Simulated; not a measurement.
**The series with 49 electrons, In to Es⁵⁰⁺**

Aim: how levels and radii change as the nucleus grows at a fixed number of electrons, all in [Kr] 4d10 5s2 5p1.

Method: scalar-relativistic Kohn-Sham, PBE, spin-polarised, spherical densities, point nucleus; open shells are filled with parallel spins first. Code: a radial shooting solver on a logarithmic mesh, Libxc functionals.

### 1 Starting point

| Item | Value |
| --- | --- |
| electrons | 49 |
| ions | In, Xe⁵⁺, Pr¹⁰⁺, Gd¹⁵⁺, Tm²⁰⁺, W²⁵⁺, Au³⁰⁺, Po³⁵⁺, Ac⁴⁰⁺, Pu⁴⁵⁺, Es⁵⁰⁺ |
| configuration | [Kr] 4d10 5s2 5p1 |

Outer shells as boxes (Hund's rule):

[Kr] 4d10 5s2 5p1
```
[Kr] core
4d [↑↓][↑↓][↑↓][↑↓][↑↓]
5s [↑↓]
5p [↑ ][  ][  ]
```

In the logs a row gives level, spin channel, occupation and eigenvalue; Etot, Ekin, Encl (electron-nucleus), Eh (Hartree) and Exc are energies, all in hartree; err is the last residual, it the number of iterations.

### 2 In

The run's settings:

```text
Z 49
configuration [Kr] 4d10 5s2 5p1
relativity scalar-relativistic
functional pbe,pbe
spin polarised
nucleus point
c 137.035999084
```

Log:

```text
1s      1   1.0000       -1019.95304444
2s      1   1.0000        -152.71468463
2p      1   3.0000        -137.06664865
3s      1   1.0000         -28.97735951
3p      1   3.0000         -23.85331089
3d      1   5.0000         -15.89986731
4s      1   1.0000          -4.39560703
4p      1   3.0000          -2.86948327
4d      1   5.0000          -0.68368217
5s      1   1.0000          -0.31029476
5p      1   1.0000          -0.10210501
1s      2   1.0000       -1019.95265518
2s      2   1.0000        -152.71468319
2p      2   3.0000        -137.06644712
3s      2   1.0000         -28.97708816
3p      2   3.0000         -23.85299858
3d      2   5.0000         -15.89962034
4s      2   1.0000          -4.39510501
4p      2   3.0000          -2.86887251
4d      2   5.0000          -0.68096498
5s      2   1.0000          -0.28912136
5p      2   0.0000          -0.07792588
Etot -5881.641872397885
Ekin 6130.55924267987
Encl -14221.621323462281
Eh 2368.923935484112
Exc -159.50372709958606
err 4.563237383984228e-09
it 14
```

5p up is the highest filled level (-2.778 eV).

Radial moments (bohr):

```csv
level,occupation,energy (eV),<r>,outermost maximum (interpolated),90 % within,nodes
4p up,3,-78.083,0.9220,0.816,1.36,2
4p down,3,-78.066,0.9217,0.816,1.36,2
4d up,5,-18.604,1.185,0.931,1.87,1
4d down,5,-18.530,1.180,0.931,1.86,1
5s up,1,-8.444,2.619,2.17,3.93,4
5s down,1,-7.867,2.599,2.14,3.91,4
5p up,1,-2.778,3.704,2.87,5.79,3
5p down,0,-2.120,3.714,2.84,5.82,3
```

The radial density on a logarithmic grid:

```csv
r (bohr),4πr²ρ (e/bohr)
0.00102,1.516
0.00160,3.306
0.00251,6.982
0.00396,14.19
0.00619,26.31
0.00969,43.16
0.0152,58.86
0.0237,62.39
0.0375,54.82
0.0586,63.35
0.0918,80.44
0.144,61.08
0.225,60.97
0.352,53.30
0.555,19.61
0.869,21.63
1.36,9.401
2.13,2.562
3.33,0.8395
5.26,0.1554
8.23,0.01269
```

### 3 Xe⁵⁺

The run's settings:

```text
Z 54
configuration [Kr] 4d10 5s2 5p1 6s0 4f0
relativity scalar-relativistic
functional pbe,pbe
spin polarised
nucleus point
c 137.035999084
```

Log:

```text
1s      1   1.0000       -1265.51260371
2s      1   1.0000        -198.87836128
2p      1   3.0000        -178.68349776
3s      1   1.0000         -42.48298688
3p      1   3.0000         -35.96095793
3d      1   5.0000         -26.29249211
4s      1   1.0000          -9.49852060
4p      1   3.0000          -7.42973313
4d      1   5.0000          -4.40802592
5s      1   1.0000          -2.73080183
5p      1   1.0000          -2.19532696
6s      1   0.0000          -1.24729535
4f      1   0.0000          -1.45063900
1s      2   1.0000       -1265.51048525
2s      2   1.0000        -198.87742425
2p      2   3.0000        -178.68176640
3s      2   1.0000         -42.48119195
3p      2   3.0000         -35.95889991
3d      2   5.0000         -26.29053566
4s      2   1.0000          -9.49395498
4p      2   3.0000          -7.42470892
4d      2   5.0000          -4.40003800
5s      2   1.0000          -2.68702681
5p      2   0.0000          -2.14969815
6s      2   0.0000          -1.21873727
4f      2   0.0000          -1.42346396
Etot -7441.368323561885
Ekin 7826.043206718812
Encl -17900.80421528829
Eh 2818.0584349431465
Exc -184.66574993555193
err 3.490228999065155e-09
it 14
```

The top filled level is 5p up, -59.738 eV.

### 4 Pr¹⁰⁺

Settings, as their differences from step 3:

```diff
@@ -1,2 +1,2 @@
-Z 54
+Z 59
 configuration [Kr] 4d10 5s2 5p1 6s0 4f0
```

Log:

```text
1s      1   1.0000       -1543.03256586
2s      1   1.0000        -253.50495349
2p      1   3.0000        -227.47418755
3s      1   1.0000         -59.67871366
3p      1   3.0000         -51.43496197
3d      1   5.0000         -39.86382125
4s      1   1.0000         -16.71047690
4p      1   3.0000         -13.97704178
4d      1   5.0000         -10.05258842
5s      1   1.0000          -6.47132971
5p      1   1.0000          -5.59463740
6s      1   0.0000          -3.44564588
4f      1   0.0000          -5.78561195
1s      2   1.0000       -1543.02857591
2s      2   1.0000        -253.50298956
2p      2   3.0000        -227.47082891
3s      2   1.0000         -59.67542848
3p      2   3.0000         -51.43119090
3d      2   5.0000         -39.86021412
4s      2   1.0000         -16.70244565
4p      2   3.0000         -13.96825461
4d      2   5.0000         -10.04100462
5s      2   1.0000          -6.41303209
5p      2   0.0000          -5.53477836
6s      2   0.0000          -3.40939764
4f      2   0.0000          -5.76593334
Etot -9211.529973862886
Ekin 9786.038281315545
Encl -22042.77945658946
Eh 3255.057804479696
Exc -209.846603068669
err 1.2655133174194004e-09
it 15
```

The top filled level is 5p up, -152.24 eV.

### 5 Gd¹⁵⁺

Settings, as their differences from step 4:

```diff
@@ -1,2 +1,2 @@
-Z 59
+Z 64
 configuration [Kr] 4d10 5s2 5p1 6s0 4f0
```

Log:

```text
1s      1   1.0000       -1854.02336622
2s      1   1.0000        -316.87315201
2p      1   3.0000        -283.35278161
3s      1   1.0000         -80.46756085
3p      1   3.0000         -70.08535416
3d      1   5.0000         -56.38756812
4s      1   1.0000         -25.84827647
4p      1   3.0000         -22.30547000
4d      1   5.0000         -17.40720695
5s      1   1.0000         -11.40569112
5p      1   1.0000         -10.13895747
6s      1   0.0000          -6.47842189
4f      1   0.0000         -12.00554647
1s      2   1.0000       -1854.01738893
2s      2   1.0000        -316.87013375
2p      2   3.0000        -283.34776009
3s      2   1.0000         -80.46282097
3p      2   3.0000         -70.07991023
3d      2   5.0000         -56.38237486
4s      2   1.0000         -25.83711406
4p      2   3.0000         -22.29329145
4d      2   5.0000         -17.39241332
5s      2   1.0000         -11.33459640
5p      2   0.0000         -10.06645366
6s      2   0.0000          -6.43480546
4f      2   0.0000         -11.98655073
Etot -11198.145191510659
Ekin 12032.771208803522
Encl -26686.26573284387
Eh 3690.6959518431104
Exc -235.3466193134223
err 1.2356486359491706e-08
it 14
```

5p up is the highest filled level (-275.90 eV).

### 6 Tm²⁰⁺

Settings, as their differences from step 5:

```diff
@@ -1,2 +1,2 @@
-Z 64
+Z 69
 configuration [Kr] 4d10 5s2 5p1 6s0 4f0
```

Log:

```text
1s      1   1.0000       -2200.48909808
2s      1   1.0000        -389.52414677
2p      1   3.0000        -346.40249360
3s      1   1.0000        -104.94971772
3p      1   3.0000         -91.89391828
3d      1   5.0000         -75.80150504
4s      1   1.0000         -36.91075584
4p      1   3.0000         -32.37573925
4d      1   5.0000         -26.41574593
5s      1   1.0000         -17.52050107
5p      1   1.0000         -15.79193946
6s      1   0.0000         -10.32141099
4f      1   0.0000         -19.91756815
1s      2   1.0000       -2200.48103595
2s      2   1.0000        -389.52004494
2p      2   3.0000        -346.39578135
3s      2   1.0000        -104.94353944
3p      2   3.0000         -91.88682406
3d      2   5.0000         -75.79476271
4s      2   1.0000         -36.89663391
4p      2   3.0000         -32.36035790
4d      2   5.0000         -26.39789219
5s      2   1.0000         -17.43739452
5p      2   0.0000         -15.70746328
6s      2   0.0000         -10.27048263
4f      2   0.0000         -19.89755613
Etot -13409.001906060541
Ekin 14594.656237022411
Encl -31870.953573362
Eh 4128.610325698031
Exc -261.31489541898543
err 7.897383424410817e-09
it 14
```

5p up is the highest filled level (-429.72 eV).

### 7 W²⁵⁺

Settings, as their differences from step 6:

```diff
@@ -1,2 +1,2 @@
-Z 69
+Z 74
 configuration [Kr] 4d10 5s2 5p1 6s0 4f0
```

Log:

```text
1s      1   1.0000       -2584.89673055
2s      1   1.0000        -472.16958565
2p      1   3.0000        -416.75821281
3s      1   1.0000        -133.30432522
3p      1   3.0000        -116.88941522
3d      1   5.0000         -98.08330092
4s      1   1.0000         -49.94900975
4p      1   3.0000         -44.18741391
4d      1   5.0000         -37.05708611
5s      1   1.0000         -24.83279233
5p      1   1.0000         -22.54547778
6s      1   0.0000         -14.97649124
4f      1   0.0000         -29.46019656
1s      2   1.0000       -2584.88649871
2s      2   1.0000        -472.16436539
2p      2   3.0000        -416.74978469
3s      2   1.0000        -133.29670922
3p      2   3.0000        -116.88068056
3d      2   5.0000         -98.07502857
4s      2   1.0000         -49.93202342
4p      2   3.0000         -44.16892988
4d      2   5.0000         -37.03623117
5s      2   1.0000         -24.73814410
5p      2   0.0000         -22.44939210
6s      2   0.0000         -14.91816088
4f      2   0.0000         -29.43853621
Etot -15853.584991228672
Ekin 17507.717533378305
Encl -37644.359959734706
Eh 4570.932697774622
Exc -287.8752626468941
err 5.410607173044673e-09
it 14
```

5p up is the highest filled level (-613.49 eV).

### 8 Au³⁰⁺

Settings, as their differences from step 7:

```diff
@@ -1,2 +1,2 @@
-Z 74
+Z 79
 configuration [Kr] 4d10 5s2 5p1 6s0 4f0
```

Log:

```text
1s      1   1.0000       -3010.27117561
2s      1   1.0000        -565.70680201
2p      1   3.0000        -494.58596588
3s      1   1.0000        -165.77549070
3p      1   3.0000        -145.12437350
3d      1   5.0000        -123.22737884
4s      1   1.0000         -65.04620418
4p      1   3.0000         -57.75692748
4d      1   5.0000         -49.32423165
5s      1   1.0000         -33.37703172
5p      1   1.0000         -30.40355452
6s      1   0.0000         -20.45850631
4f      1   0.0000         -40.60435752
1s      2   1.0000       -3010.25869947
2s      2   1.0000        -565.70042074
2p      2   3.0000        -494.57579756
3s      2   1.0000        -165.76642427
3p      2   3.0000        -145.11399949
3d      2   5.0000        -123.21758360
4s      2   1.0000         -65.02640684
4p      2   3.0000         -57.73539309
4d      2   5.0000         -49.30038724
5s      2   1.0000         -33.27118593
5p      2   0.0000         -30.29608689
6s      2   0.0000         -20.39258248
4f      2   0.0000         -40.58073702
Etot -18543.33919687018
Ekin 20818.075947782483
Encl -44065.546861005874
Eh 5019.286253065028
Exc -315.1545367118148
err 3.868646262853422e-09
it 14
```

The top filled level is 5p up, -827.32 eV.

### 9 Po³⁵⁺

Settings, as their differences from step 8:

```diff
@@ -1,2 +1,2 @@
-Z 79
+Z 84
 configuration [Kr] 4d10 5s2 5p1 6s0 4f0
```

Log:

```text
1s      1   1.0000       -3480.34937780
2s      1   1.0000        -671.26311790
2p      1   3.0000        -580.07646303
3s      1   1.0000        -202.67772232
3p      1   3.0000        -176.66738681
3d      1   5.0000        -151.23696137
4s      1   1.0000         -82.31467152
4p      1   3.0000         -73.11069470
4d      1   5.0000         -63.21744624
5s      1   1.0000         -43.20232402
5p      1   1.0000         -39.37702028
6s      1   0.0000         -26.79180774
4f      1   0.0000         -53.33409999
1s      2   1.0000       -3480.33459272
2s      2   1.0000        -671.25552280
2p      2   3.0000        -580.06453012
3s      2   1.0000        -202.66717971
3p      2   3.0000        -176.65536815
3d      2   5.0000        -151.22564193
4s      2   1.0000         -82.29208953
4p      2   3.0000         -73.08613318
4d      2   5.0000         -63.19059419
5s      2   1.0000         -43.08558325
5p      2   0.0000         -39.25833317
6s      2   0.0000         -26.71801223
4f      2   0.0000         -53.30832748
Etot -21492.12634800508
Ekin 24585.78493813762
Encl -51209.744903819104
Eh 5475.1305448876665
Exc -343.29692721126423
err 3.4407678769228463e-09
it 14
```

The top filled level is 5p up, -1071.5 eV.

### 10 Ac⁴⁰⁺

Settings, as their differences from step 9:

```diff
@@ -1,2 +1,2 @@
-Z 84
+Z 89
 configuration [Kr] 4d10 5s2 5p1 6s0 4f0
```

Log:

```text
1s      1   1.0000       -3999.80778198
2s      1   1.0000        -790.26698010
2p      1   3.0000        -673.44257049
3s      1   1.0000        -244.41184628
3p      1   3.0000        -211.59998205
3d      1   5.0000        -182.12047864
4s      1   1.0000        -101.89941239
4p      1   3.0000         -90.28238598
4d      1   5.0000         -78.74131712
5s      1   1.0000         -54.37317369
5p      1   1.0000         -49.48145524
6s      1   0.0000         -34.00981800
4f      1   0.0000         -67.64000166
1s      2   1.0000       -3999.79063501
2s      2   1.0000        -790.25810470
2p      2   3.0000        -673.42884811
3s      2   1.0000        -244.39978749
3p      2   3.0000        -211.58630871
3d      2   5.0000        -182.10762742
4s      2   1.0000        -101.87405110
4p      2   3.0000         -90.25480061
4d      2   5.0000         -78.71141695
5s      2   1.0000         -54.24585119
5p      2   0.0000         -49.35168142
6s      2   0.0000         -33.92778578
4f      2   0.0000         -67.61193504
Etot -24716.91321886552
Ekin 28890.824323544384
Encl -59175.19339802779
Eh 5939.9330589206165
Exc -372.4772033027345
err 3.14557218113155e-09
it 14
```

5p up is the highest filled level (-1346.5 eV).

### 11 Pu⁴⁵⁺

Settings, as their differences from step 10:

```diff
@@ -1,2 +1,2 @@
-Z 89
+Z 94
 configuration [Kr] 4d10 5s2 5p1 6s0 4f0
```

Log:

```text
1s      1   1.0000       -4574.60159337
2s      1   1.0000        -924.55683712
2p      1   3.0000        -774.91804857
3s      1   1.0000        -291.49195540
3p      1   3.0000        -250.01520004
3d      1   5.0000        -215.88954375
4s      1   1.0000        -123.98626822
4p      1   3.0000        -109.31170092
4d      1   5.0000         -95.90324032
5s      1   1.0000         -66.97253846
5p      1   1.0000         -60.73617102
6s      1   0.0000         -42.15619130
4f      1   0.0000         -83.51622156
1s      2   1.0000       -4574.58204710
2s      2   1.0000        -924.54659630
2p      2   3.0000        -774.90251140
3s      2   1.0000        -291.47832349
3p      2   3.0000        -249.99985832
3d      2   5.0000        -215.87514826
4s      2   1.0000        -123.95811372
4p      2   3.0000        -109.28107945
4d      2   5.0000         -95.87023240
5s      2   1.0000         -66.83500247
5p      2   0.0000         -60.59543507
6s      2   0.0000         -42.06546061
4f      2   0.0000         -83.48573885
Etot -28238.801453265114
Ekin 33842.80311670638
Encl -68093.9774623584
Eh 6415.290646387759
Exc -402.9177540008601
err 2.4862047052932634e-09
it 14
```

The top filled level is 5p up, -1652.7 eV.

### 12 Es⁵⁰⁺

Settings, as their differences from step 11:

```diff
@@ -1,2 +1,2 @@
-Z 94
+Z 99
 configuration [Kr] 4d10 5s2 5p1 6s0 4f0
```

Log:

```text
1s      1   1.0000       -5212.48763526
2s      1   1.0000       -1076.55091575
2p      1   3.0000        -884.75642344
3s      1   1.0000        -344.58839517
3p      1   3.0000        -292.01682648
3d      1   5.0000        -252.55747879
4s      1   1.0000        -148.81576541
4p      1   3.0000        -130.24374194
4d      1   5.0000        -114.71246938
5s      1   1.0000         -81.10738162
5p      1   1.0000         -73.16369450
6s      1   0.0000         -51.28741788
4f      1   0.0000        -100.95889567
1s      2   1.0000       -5212.46567476
2s      2   1.0000       -1076.53919830
2p      2   3.0000        -884.73904618
3s      2   1.0000        -344.57311169
3p      2   3.0000        -291.99979971
3d      2   5.0000        -252.54152247
4s      2   1.0000        -148.78478396
4p      2   3.0000        -130.21005822
4d      2   5.0000        -114.67627548
5s      2   1.0000         -80.96010447
5p      2   0.0000         -73.01212829
6s      2   0.0000         -51.18741092
4f      2   0.0000        -100.92588033
Etot -32084.61327831991
Ekin 39597.42465975195
Encl -78150.17467887266
Eh 6903.051557708847
Exc -434.91481690805074
err 2.011359636546481e-09
it 14
```

Highest occupied level: 5p up at -1990.9 eV.

### 13 Summary of results

```csv
ion,E (hartree),ε(4d down) (eV),ε(5s up) (eV),ε(5s down) (eV),ε(5p up) (eV),"ε(5p down, empty) (eV)",<r>(5p up) (bohr)
In,-5881.64187,-18.530,-8.444,-7.867,-2.778,-2.120,3.704
Xe⁵⁺,-7441.36832,-119.73,-74.309,-73.118,-59.738,-58.496,1.876
Pr¹⁰⁺,-9211.5300,-273.23,-176.09,-174.51,-152.24,-150.61,1.400
Gd¹⁵⁺,-11198.1452,-473.27,-310.36,-308.43,-275.90,-273.92,1.136
Tm²⁰⁺,-13409.0019,-718.32,-476.76,-474.50,-429.72,-427.42,0.9625
W²⁵⁺,-15853.5850,-1007.8,-675.73,-673.16,-613.49,-610.88,0.8369
Au³⁰⁺,-18543.3392,-1341.5,-908.24,-905.36,-827.32,-824.40,0.7411
Po³⁵⁺,-21492.1263,-1719.5,-1175.6,-1172.4,-1071.5,-1068.3,0.6650
Ac⁴⁰⁺,-24716.9132,-2141.8,-1479.6,-1476.1,-1346.5,-1342.9,0.6030
Pu⁴⁵⁺,-28238.8015,-2608.8,-1822.4,-1818.7,-1652.7,-1648.9,0.5513
Es⁵⁰⁺,-32084.6133,-3120.5,-2207.0,-2203.0,-1990.9,-1986.8,0.5074
```

In words: From In to Es⁵⁰⁺ the 5p up level deepens by a factor 717 and shrinks by a factor 7.30. The order of these tabulated levels, which need not hold every outer shell, does not change along the series. The configuration is held, so it need not be the ground state of every ion.

Run times: 11 timed runs behind this needed 0.22 to 0.24 s of wall time each (median 0.23 s), on one thread (processor not recorded).
